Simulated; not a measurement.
# TiAu: a line through a two-coordinate scan

One line of a two-coordinate grid on TiAu (Pm-3m, No. 221; 2 atoms in the cell): c/a of the conventional cell is varied, at volume per atom = 14.60 Å³.

Computed with an electronic-structure code (DFT PBE, scalar-relativistic, plane waves, PAW, unless a step's input says otherwise).

## (1) Starting point

Symmetry: Pm-3m, No. 221, cubic system. Conventional cell: a = 3.264 Å, b = 3.264 Å, c = 3.264 Å, α = 90.00°, β = 90.00°, γ = 90.00°. Around Ti (site symmetry m-3m) lie 8 Au at 2.83 Å. Au (site symmetry m-3m) is surrounded by 8 Ti at 2.83 Å.

Structure file:

```
Ti Au
1.0
     3.26355    0.00000    0.00000
     0.00000    3.26355    0.00000
     0.00000    0.00000    3.26355
Ti Au
1 1
Direct
  0.50000 0.50000 0.50000
  0.00000 0.00000 0.00000
```

This cell was relaxed beforehand with the same method: volume 17.38 Å³/atom, gap on the mesh none (metal).

## (2) The scan

The energy is mapped over volume and the cell's shape.

- volume per atom: 5 values from 14.60 to 20.16 Å³
- c/a of the conventional cell: 7 values from 0.831 to 1.449

Nothing else is relaxed (symmetry fixes all fractional coordinates). Energies count from the relaxed crystal. Points are written as (first, second).

## (3) Point (14.60 Å³, 0.831)

input.yaml

```yaml
crystal:
  lattice:
    - [3.2756912799, 0.0, 0.0]
    - [0.0, 3.2756912799, 0.0]
    - [0.0, 0.0, 2.7211167462]
  atoms:
    - { symbol: Ti, position: [0.5, 0.5, 0.5] }
    - { symbol: Au, position: [0.0, 0.0, 0.0] }
basis:
  ecutwfc: 520.0
kpoints:
  mp_grid: { grid: [16, 16, 16] }
hamiltonian:
  xc: pbe
scf:
  occupations: { method: gaussian, width: 0.15 }
output:
  forces: true
  stress: true
  eigenvalues: true
```

The run is started by

```bash
> dft run input.yaml --threads 1 --pin off --max-ram 2048MiB --backend cpu --events-out ev --progress --plain --runs-dir out
```

Output:

```text
Warning: RAYON_NUM_THREADS=1 ignored (pool sized by the plan → 1); use --threads N
Engine: dft, aarch64-unknown-linux-gnu
Pseudopotentials: kind: paw
Pseudopotential: Ti, paw, valence charge 12, recommended cutoff 420 eV (normal), Ti.paw
Pseudopotential: Au, paw, valence charge 19, recommended cutoff 420 eV (normal), Au.paw
Functional definition: PBE
  parameter kappa = 0.804
  parameter beta = 0.06672455060314922
  exchange = pbe_x(kappa = kappa, mu = beta*pi^2/3)
  correlation = pbe_c(beta = beta)
Crystal: 2 atoms, lattice volume = 29.198 Å³
Basis set: ecut = 520 eV, 763 PW (Γ), exchange–correlation on 50×50×48 points (8 copies of the dense FFT grid, shifted against one another)
Bands: 20, of which v1, the nominal top of the filled ones, is band 16 counted from 1 (15 counted from 0)
Symmetry: 16 space group operations
Space group: P4/mmm (ITA 123), of the structure as read, at distance tolerance 3.1e-5 Å
k-points: 405 of 4096
Non-local potential: Ti, projectors of the file, l = 0: 3, l = 1: 2, l = 2: 3, l = 3: 1
Non-local potential: Au, projectors of the file, l = 0: 3, l = 1: 2, l = 2: 2, l = 3: 1
PAW form: soft (Blöchl's): semilocal exchange-correlation on the pseudo side does not see the compensation charge
PAW one-centre angular grid: Ti, 590 points (default); XC on 64 Gauss nodes
PAW one-centre angular grid: Au, 590 points (default); XC on 64 Gauss nodes
Initial density: superposition of atomic densities (neutral atoms: chi_scale 0, normalization atom), corrected by the library's trained network
Initial wavefunctions: pseudopotential atomic-orbital guess
Functional: x = pbe(κ = 0.804, μ = 0.2195149727645171), c = pbe(β = 0.06672455060314922)
SCF iter   1: F=—  HF=-15649.142083 eV  |F-HF|=—  |Δ(HF+E_count)|=         —  Δρ=6.31e-3  dr2=1.42e-2  ethr=1.77e-3  ⟨swp⟩=4.6  Hψ=30016  notcnv=0
preconditioner: auto → Kerker (q_TF=auto, 2.756 Å⁻¹)  [metal: Δε(μ)=0.005 eV  Ē_g=7.075 eV  σ=0.150 eV  W_gap=0.02  n_scr=10 (ndim 8)  ℏωp=26.6 eV  f_vac=0.000  D(μ)=2.66/eV (n_scr^D=30)]
SCF iter   2: F=—  HF=-15649.141016 eV  |F-HF|=—  |Δ(HF+E_count)|=   1.07e-3  Δρ=3.36e-3  dr2=4.26e-3  ethr=4.59e-5  ⟨swp⟩=1.0  Hψ=11340  notcnv=0
SCF iter   3: F=—  HF=-15649.140318 eV  |F-HF|=—  |Δ(HF+E_count)|=   6.98e-4  Δρ=5.04e-4  dr2=9.30e-5  ethr=1.38e-5  ⟨swp⟩=1.8  Hψ=8926  notcnv=0
SCF iter   4: F=—  HF=-15649.140363 eV  |F-HF|=—  |Δ(HF+E_count)|=   4.47e-5  Δρ=1.33e-4  dr2=3.72e-6  ethr=3.00e-7  ⟨swp⟩=2.0  Hψ=11219  notcnv=0
SCF iter   5: F=—  HF=-15649.140363 eV  |F-HF|=—  |Δ(HF+E_count)|=   2.27e-7  Δρ=2.32e-5  dr2=1.73e-7  ethr=1.20e-8  ⟨swp⟩=2.4  Hψ=11933  notcnv=0
SCF iter   6: F=-15649.140363 eV  HF=-15649.140363 eV  |F-HF|=8.42e-10  |Δ(HF+E_count)|=   2.02e-8  Δρ=4.04e-6  dr2=3.17e-9  ethr=3.23e-10  ⟨swp⟩=5.4  Hψ=32218  notcnv=0
SCF 1 converged in 6 iterations: F = -15649.140363 eV  dr2 = 3.17e-9
SCF converged after 6 iterations
Free energy (F): -15649.140363 eV
Harris-Foulkes:  -15649.140363 eV  (|F-HF|=8.42e-10)
Internal energy: -15649.110684 eV  (E = F + TS)
E sigma→0 (E₀):  -15649.125523 eV
Entropy (-TS):   -0.029679 eV (-14.839 meV/atom)
Fermi energy:    21.201258 eV
--- Per-component energies (eV) ---
  E_band       = -292.536385
  E_kinetic    = 885.769433
  E_local      = -2345.691414  (includes V_loc(G=0)·N_el)
  E_nonlocal   = 78.524947
  E_hartree    = 1011.648220
  E_xc         = -330.225094
  E_vxc        = -403.660874  (∫ρ·V_xc dr)
  E_paw        = -10753.028446  (= ΣΔE_a)
  E_vpaw       = -530.775234  (= ΣTr[D̂ρ^β])
  E_aug_tail   = 0.000587  (compensation charges beyond the density's cutoff)
  E_ewald      = -4196.108918
  E_smearing   = -0.029679  (= −TS)
  E_closure    = -0.000000  (closes the sum)
  Σ components = -15649.140363   (vs F -15649.140363, Δ=0.00e0)
--- Forces (eV/Å), atoms counted from 1 ---
  atom   1  Ti     0.00000000     0.00000000     0.00000000
  atom   2  Au    -0.00000000    -0.00000000     0.00000000
  max |Σ_I F_I| component: 2.76e-30 eV/Å
--- Stress (GPa, compression-positive) ---
       35.819723       0.000000       0.000000
        0.000000      35.819723       0.000000
        0.000000       0.000000      35.715524
  P = ⅓ Tr σ = 35.7850 GPa (357.850 kbar)
--- Band table (eV; the first three rows and the last of 405) ---
  k-point 0: bands = ["-85.7162", "-37.1130", "-37.1130", "-37.0702", "-35.7757", "-12.0962", "-12.0962", "-11.5731", "11.3008", "13.4811", "13.7210", "15.5634", "16.7747", "16.7747", "20.7983", "22.1682", "23.7508", "24.0419", "24.0420", "26.9151"]
  k-point 1: bands = ["-85.7158", "-37.1122", "-37.1122", "-37.0797", "-35.7716", "-12.0938", "-12.0938", "-11.6000", "11.4209", "13.5611", "13.7598", "15.5892", "16.6945", "16.6945", "20.8820", "22.1189", "23.7114", "23.7556", "23.7556", "27.3246"]
  k-point 2: bands = ["-85.7147", "-37.1099", "-37.1099", "-37.1068", "-35.7597", "-12.0870", "-12.0870", "-11.6761", "11.7699", "13.7981", "13.8734", "15.6642", "16.4738", "16.4738", "21.1199", "21.9741", "23.1624", "23.1624", "23.5977", "28.2815"]
  k-point 404: bands = ["-85.7053", "-37.2942", "-37.1136", "-37.1136", "-35.6666", "-12.2183", "-12.1456", "-12.1456", "14.1727", "14.1727", "15.1400", "17.2195", "17.9632", "18.7125", "18.7125", "19.2678", "23.6550", "24.4832", "25.3083", "28.9107"]
```

Wall time 15 s (1 thread of Arm Neoverse V1, shared host); peak memory 0.52 GiB.

On the map this point reads 255 meV/atom.

## (4) Grid point (14.60 Å³, 0.911)

Edit input.yaml of step 3 so:

```diff
@@ -2,5 +2,5 @@
   lattice:
-    - [3.2756912799, 0.0, 0.0]
-    - [0.0, 3.2756912799, 0.0]
-    - [0.0, 0.0, 2.7211167462]
+    - [3.1758901848, 0.0, 0.0]
+    - [0.0, 3.1758901848, 0.0]
+    - [0.0, 0.0, 2.8948239034]
   atoms:
```

The run is started by

```bash
> dft run input.yaml --threads 1 --pin off --max-ram 2048MiB --backend cpu --events-out ev --progress --plain --runs-dir out
```

Output:

```text
Warning: RAYON_NUM_THREADS=1 ignored (pool sized by the plan → 1); use --threads N
[... 9 set-up lines as earlier in the session ...]
Crystal: 2 atoms, lattice volume = 29.198 Å³
Basis set: ecut = 520 eV, 759 PW (Γ), exchange–correlation on 48×48×48 points (8 copies of the dense FFT grid, shifted against one another)
Bands: 20, of which v1, the nominal top of the filled ones, is band 16 counted from 1 (15 counted from 0)
[... 2 set-up lines as earlier in the session ...]
k-points: 405 of 4096
[... 8 set-up lines as earlier in the session ...]
SCF iter   1: F=—  HF=-15649.121370 eV  |F-HF|=—  |Δ(HF+E_count)|=         —  Δρ=5.29e-3  dr2=7.85e-3  ethr=1.77e-3  ⟨swp⟩=4.6  Hψ=29912  notcnv=0
preconditioner: auto → none  [metal: Δε(μ)=0.002 eV  Ē_g=6.969 eV  σ=0.150 eV  W_gap=0.01  n_scr=6 (ndim 8)  ℏωp=26.6 eV  f_vac=0.000  D(μ)=2.84/eV (n_scr^D=30)  sad-step TF]
SCF iter   2: F=—  HF=-15649.121391 eV  |F-HF|=—  |Δ(HF+E_count)|=   2.12e-5  Δρ=3.40e-3  dr2=3.90e-3  ethr=2.53e-5  ⟨swp⟩=1.0  Hψ=11340  notcnv=0
SCF iter   3: F=—  HF=-15649.120876 eV  |F-HF|=—  |Δ(HF+E_count)|=   5.16e-4  Δρ=4.29e-4  dr2=5.20e-5  ethr=1.26e-5  ⟨swp⟩=1.9  Hψ=8933  notcnv=0
SCF iter   4: F=—  HF=-15649.120806 eV  |F-HF|=—  |Δ(HF+E_count)|=   6.90e-5  Δρ=1.49e-4  dr2=3.76e-6  ethr=1.68e-7  ⟨swp⟩=2.2  Hψ=11557  notcnv=0
SCF iter   5: F=—  HF=-15649.120806 eV  |F-HF|=—  |Δ(HF+E_count)|=   6.19e-7  Δρ=2.64e-5  dr2=1.14e-7  ethr=1.21e-8  ⟨swp⟩=2.5  Hψ=11981  notcnv=0
SCF iter   6: F=-15649.120806 eV  HF=-15649.120806 eV  |F-HF|=1.01e-9  |Δ(HF+E_count)|=   8.57e-9  Δρ=4.67e-6  dr2=3.16e-9  ethr=3.23e-10  ⟨swp⟩=4.2  Hψ=26112  notcnv=0
SCF 1 converged in 6 iterations: F = -15649.120806 eV  dr2 = 3.16e-9
SCF converged after 6 iterations
Free energy (F): -15649.120806 eV
Harris-Foulkes:  -15649.120806 eV  (|F-HF|=1.01e-9)
Internal energy: -15649.088690 eV  (E = F + TS)
E sigma→0 (E₀):  -15649.104748 eV
Entropy (-TS):   -0.032116 eV (-16.058 meV/atom)
Fermi energy:    21.236714 eV
--- Per-component energies (eV) ---
  E_band       = -292.014930
  E_kinetic    = 885.631371
  E_local      = -2331.544683  (includes V_loc(G=0)·N_el)
  E_nonlocal   = 78.399716
  E_hartree    = 1004.915844
  E_xc         = -330.187205
  E_vxc        = -403.602042  (∫ρ·V_xc dr)
  E_paw        = -10752.992407  (= ΣΔE_a)
  E_vpaw       = -530.734338  (= ΣTr[D̂ρ^β])
  E_aug_tail   = 0.000553  (compensation charges beyond the density's cutoff)
  E_ewald      = -4203.311879
  E_smearing   = -0.032116  (= −TS)
  E_closure    = 0.000000  (closes the sum)
  Σ components = -15649.120806   (vs F -15649.120806, Δ=0.00e0)
--- Forces (eV/Å), atoms counted from 1 ---
  atom   1  Ti     0.00000000     0.00000000     0.00000000
  atom   2  Au    -0.00000000    -0.00000000     0.00000000
  max |Σ_I F_I| component: 5.92e-30 eV/Å
--- Stress (GPa, compression-positive) ---
       37.302059       0.000000       0.000000
        0.000000      37.302059       0.000000
        0.000000       0.000000      35.059600
  P = ⅓ Tr σ = 36.5546 GPa (365.546 kbar)
--- Band table (eV; the first three rows and the last of 405) ---
  k-point 0: bands = ["-85.6230", "-37.0319", "-37.0319", "-37.0047", "-35.8722", "-12.1357", "-12.1357", "-11.8804", "11.4033", "13.6801", "13.7461", "15.9250", "16.4903", "16.4903", "21.2410", "21.9147", "23.6967", "23.8106", "23.8106", "27.8246"]
  k-point 1: bands = ["-85.6228", "-37.0315", "-37.0315", "-37.0101", "-35.8693", "-12.1346", "-12.1346", "-11.8965", "11.5010", "13.7451", "13.7782", "15.9444", "16.4473", "16.4473", "21.2902", "21.8588", "23.6122", "23.6122", "23.6613", "28.1358"]
  k-point 2: bands = ["-85.6224", "-37.0304", "-37.0304", "-37.0255", "-35.8610", "-12.1316", "-12.1316", "-11.9424", "11.7863", "13.8720", "13.9370", "16.0007", "16.3270", "16.3270", "21.4246", "21.6972", "23.1514", "23.1514", "23.5598", "28.9325"]
  k-point 404: bands = ["-85.6174", "-37.1115", "-37.0548", "-37.0548", "-35.7969", "-12.2595", "-12.2595", "-12.2492", "14.4730", "14.4730", "14.9220", "17.4458", "17.8849", "18.7431", "18.7431", "18.9859", "23.7580", "24.2554", "24.6751", "29.3717"]
```

Run time: 13 s. Hardware: 1 thread of Arm Neoverse V1, shared host; peak memory 0.52 GiB.

Energy on the map's scale: 265 meV/atom.

## (5) Point (14.60 Å³, 1.000)

Edit input.yaml of step 4 so:

```diff
@@ -2,5 +2,5 @@
   lattice:
-    - [3.1758901848, 0.0, 0.0]
-    - [0.0, 3.1758901848, 0.0]
-    - [0.0, 0.0, 2.8948239034]
+    - [3.0792931419, 0.0, 0.0]
+    - [0.0, 3.0792931419, 0.0]
+    - [0.0, 0.0, 3.0792931419]
   atoms:
```

The run is started by

```bash
> dft run input.yaml --threads 1 --pin off --max-ram 2048MiB --backend cpu --events-out ev --progress --plain --runs-dir out
```

Output:

```text
[... 31 lines left out ...]
SCF 1 converged in 6 iterations: F = -15649.103661 eV  dr2 = 3.00e-9
SCF converged after 6 iterations
Free energy (F): -15649.103661 eV
Harris-Foulkes:  -15649.103661 eV  (|F-HF|=1.65e-9)
Internal energy: -15649.070914 eV  (E = F + TS)
E sigma→0 (E₀):  -15649.087288 eV
Entropy (-TS):   -0.032746 eV (-16.373 meV/atom)
Fermi energy:    21.254292 eV
--- Per-component energies (eV) ---
  E_band       = -291.888995
  E_kinetic    = 885.628509
  E_local      = -2327.840580  (includes V_loc(G=0)·N_el)
  E_nonlocal   = 78.358077
  E_hartree    = 1003.143255
  E_xc         = -330.186876
  E_vxc        = -403.599135  (∫ρ·V_xc dr)
  E_paw        = -10752.984476  (= ΣΔE_a)
  E_vpaw       = -530.723853  (= ΣTr[D̂ρ^β])
  E_aug_tail   = 0.000619  (compensation charges beyond the density's cutoff)
  E_ewald      = -4205.189441
  E_smearing   = -0.032746  (= −TS)
  E_closure    = -0.000000  (closes the sum)
  Σ components = -15649.103661   (vs F -15649.103661, Δ=0.00e0)
--- Forces (eV/Å), atoms counted from 1 ---
  atom   1  Ti     0.00000000     0.00000000     0.00000000
  atom   2  Au    -0.00000000     0.00000000    -0.00000000
  max |Σ_I F_I| component: 2.35e-29 eV/Å
--- Stress (GPa, compression-positive) ---
       37.085128      -0.000000       0.000000
        0.000000      37.085128       0.000000
        0.000000      -0.000000      37.085128
  P = ⅓ Tr σ = 37.0851 GPa (370.851 kbar)
--- Band table (eV; the first three rows and the last of 165) ---
  k-point 0: bands = ["-85.5913", "-36.9962", "-36.9962", "-36.9962", "-35.9097", "-12.0970", "-12.0970", "-12.0970", "11.4350", "13.7450", "13.7450", "16.2799", "16.2799", "16.2799", "21.6117", "21.6117", "23.7148", "23.7148", "23.7148", "28.7668"]
  k-point 1: bands = ["-85.5912", "-36.9996", "-36.9961", "-36.9961", "-35.9074", "-12.1068", "-12.0967", "-12.0967", "11.5160", "13.7707", "13.7987", "16.2611", "16.2611", "16.2937", "21.5562", "21.6279", "23.5701", "23.5701", "23.6864", "28.4056"]
  k-point 2: bands = ["-85.5911", "-37.0093", "-36.9955", "-36.9955", "-35.9008", "-12.1345", "-12.0957", "-12.0957", "11.7526", "13.8455", "13.9579", "16.2081", "16.2081", "16.3335", "21.3970", "21.6614", "23.2101", "23.2101", "23.6052", "27.5151"]
  k-point 164: bands = ["-85.5871", "-37.0405", "-37.0405", "-37.0405", "-35.8436", "-12.2902", "-12.2902", "-12.2902", "14.6651", "14.6651", "14.6651", "17.6910", "17.6910", "18.7983", "18.7983", "18.7983", "23.9840", "23.9840", "24.4743", "29.9434"]
```

It took 5.2 s on 1 thread of Arm Neoverse V1, shared host; peak memory 0.39 GiB.

On the map this point reads 273 meV/atom.

## (6) Point (14.60 Å³, 1.097)

Edit input.yaml of step 5 so:

```diff
@@ -2,5 +2,5 @@
   lattice:
-    - [3.0792931419, 0.0, 0.0]
-    - [0.0, 3.0792931419, 0.0]
-    - [0.0, 0.0, 3.0792931419]
+    - [2.9856275512, 0.0, 0.0]
+    - [0.0, 2.9856275512, 0.0]
+    - [0.0, 0.0, 3.2755319864]
   atoms:
```

The run is started by

```bash
> dft run input.yaml --threads 1 --pin off --max-ram 2048MiB --backend cpu --events-out ev --progress --plain --runs-dir out
```

Output:

```text
Warning: RAYON_NUM_THREADS=1 ignored (pool sized by the plan → 1); use --threads N
[... 9 set-up lines as earlier in the session ...]
Crystal: 2 atoms, lattice volume = 29.198 Å³
Basis set: ecut = 520 eV, 797 PW (Γ), exchange–correlation on 48×48×50 points (8 copies of the dense FFT grid, shifted against one another)
Bands: 20, of which v1, the nominal top of the filled ones, is band 16 counted from 1 (15 counted from 0)
[... 2 set-up lines as earlier in the session ...]
k-points: 405 of 4096
[... 8 set-up lines as earlier in the session ...]
SCF iter   1: F=—  HF=-15649.134879 eV  |F-HF|=—  |Δ(HF+E_count)|=         —  Δρ=5.10e-3  dr2=7.66e-3  ethr=1.77e-3  ⟨swp⟩=4.6  Hψ=29878  notcnv=0
preconditioner: auto → none  [metal: Δε(μ)=0.001 eV  Ē_g=6.961 eV  σ=0.150 eV  W_gap=0.00  n_scr=6 (ndim 8)  ℏωp=26.6 eV  f_vac=0.000  D(μ)=2.95/eV (n_scr^D=32)  sad-step TF]
SCF iter   2: F=—  HF=-15649.134997 eV  |F-HF|=—  |Δ(HF+E_count)|=   1.18e-4  Δρ=3.40e-3  dr2=4.16e-3  ethr=2.47e-5  ⟨swp⟩=1.0  Hψ=11340  notcnv=0
SCF iter   3: F=—  HF=-15649.134397 eV  |F-HF|=—  |Δ(HF+E_count)|=   6.00e-4  Δρ=4.91e-4  dr2=3.92e-5  ethr=1.34e-5  ⟨swp⟩=1.9  Hψ=9157  notcnv=0
SCF iter   4: F=—  HF=-15649.134430 eV  |F-HF|=—  |Δ(HF+E_count)|=   3.33e-5  Δρ=1.67e-4  dr2=6.73e-6  ethr=1.26e-7  ⟨swp⟩=2.1  Hψ=12225  notcnv=0
SCF iter   5: F=—  HF=-15649.134428 eV  |F-HF|=—  |Δ(HF+E_count)|=   2.31e-6  Δρ=2.02e-5  dr2=1.02e-7  ethr=2.17e-8  ⟨swp⟩=2.1  Hψ=11385  notcnv=0
SCF iter   6: F=-15649.134428 eV  HF=-15649.134428 eV  |F-HF|=2.33e-10  |Δ(HF+E_count)|=   5.57e-9  Δρ=4.17e-6  dr2=2.44e-9  ethr=3.23e-10  ⟨swp⟩=4.3  Hψ=26455  notcnv=0
the search or the solves at the SCF's close seem to have found levels that the self-consistency loop had missed (the run counts 1). By its estimate they hold under 1e-12 electrons; where the run keeps them, the occupations were computed again with them
SCF 1 converged in 6 iterations: F = -15649.134428 eV  dr2 = 2.44e-9
SCF converged after 6 iterations
Free energy (F): -15649.134428 eV
Harris-Foulkes:  -15649.134428 eV  (|F-HF|=2.33e-10)
Internal energy: -15649.101116 eV  (E = F + TS)
E sigma→0 (E₀):  -15649.117772 eV
Entropy (-TS):   -0.033312 eV (-16.656 meV/atom)
Fermi energy:    21.219261 eV
--- Per-component energies (eV) ---
  E_band       = -292.041301
  E_kinetic    = 885.557727
  E_local      = -2330.307295  (includes V_loc(G=0)·N_el)
  E_nonlocal   = 78.369951
  E_hartree    = 1004.312773
  E_xc         = -330.175348
  E_vxc        = -403.586136  (∫ρ·V_xc dr)
  E_paw        = -10752.968047  (= ΣΔE_a)
  E_vpaw       = -530.700171  (= ΣTr[D̂ρ^β])
  E_aug_tail   = 0.000555  (compensation charges beyond the density's cutoff)
  E_ewald      = -4203.891432
  E_smearing   = -0.033312  (= −TS)
  E_closure    = 0.000000  (closes the sum)
  Σ components = -15649.134428   (vs F -15649.134428, Δ=0.00e0)
--- Forces (eV/Å), atoms counted from 1 ---
  atom   1  Ti     0.00000000    -0.00000000     0.00000000
  atom   2  Au     0.00000000    -0.00000000     0.00000000
  max |Σ_I F_I| component: 4.14e-29 eV/Å
--- Stress (GPa, compression-positive) ---
       34.152817       0.000000       0.000000
        0.000000      34.152817       0.000000
        0.000000       0.000000      40.474259
  P = ⅓ Tr σ = 36.2600 GPa (362.600 kbar)
--- Band table (eV; the first three rows and the last of 405) ---
  k-point 0: bands = ["-85.6275", "-37.0443", "-37.0185", "-37.0185", "-35.8707", "-12.1732", "-11.9893", "-11.9893", "11.4056", "13.6940", "13.7413", "16.1462", "16.1462", "16.6074", "21.2799", "21.8618", "23.7415", "23.7415", "23.8205", "26.9457"]
  k-point 1: bands = ["-85.6275", "-37.0466", "-37.0185", "-37.0185", "-35.8688", "-12.1791", "-11.9893", "-11.9893", "11.4729", "13.7135", "13.7870", "16.1424", "16.1424", "16.6164", "21.2304", "21.8445", "23.6322", "23.6322", "23.8001", "26.6539"]
  k-point 2: bands = ["-85.6274", "-37.0530", "-37.0182", "-37.0182", "-35.8634", "-12.1961", "-11.9893", "-11.9893", "11.6696", "13.7702", "13.9235", "16.1317", "16.1317", "16.6424", "21.0896", "21.7731", "23.3479", "23.3479", "23.7418", "25.9273"]
  k-point 404: bands = ["-85.6223", "-37.0878", "-37.0878", "-37.0546", "-35.7971", "-12.2557", "-12.2557", "-12.2513", "14.3656", "14.7513", "14.7513", "17.3996", "17.9375", "18.6688", "18.9006", "18.9006", "23.7135", "24.3064", "24.6495", "29.6334"]
```

It took 17 s on 1 thread of Arm Neoverse V1, shared host; peak memory 0.52 GiB.

That is 258 meV/atom from the zero.

[end of part 1 of 2]
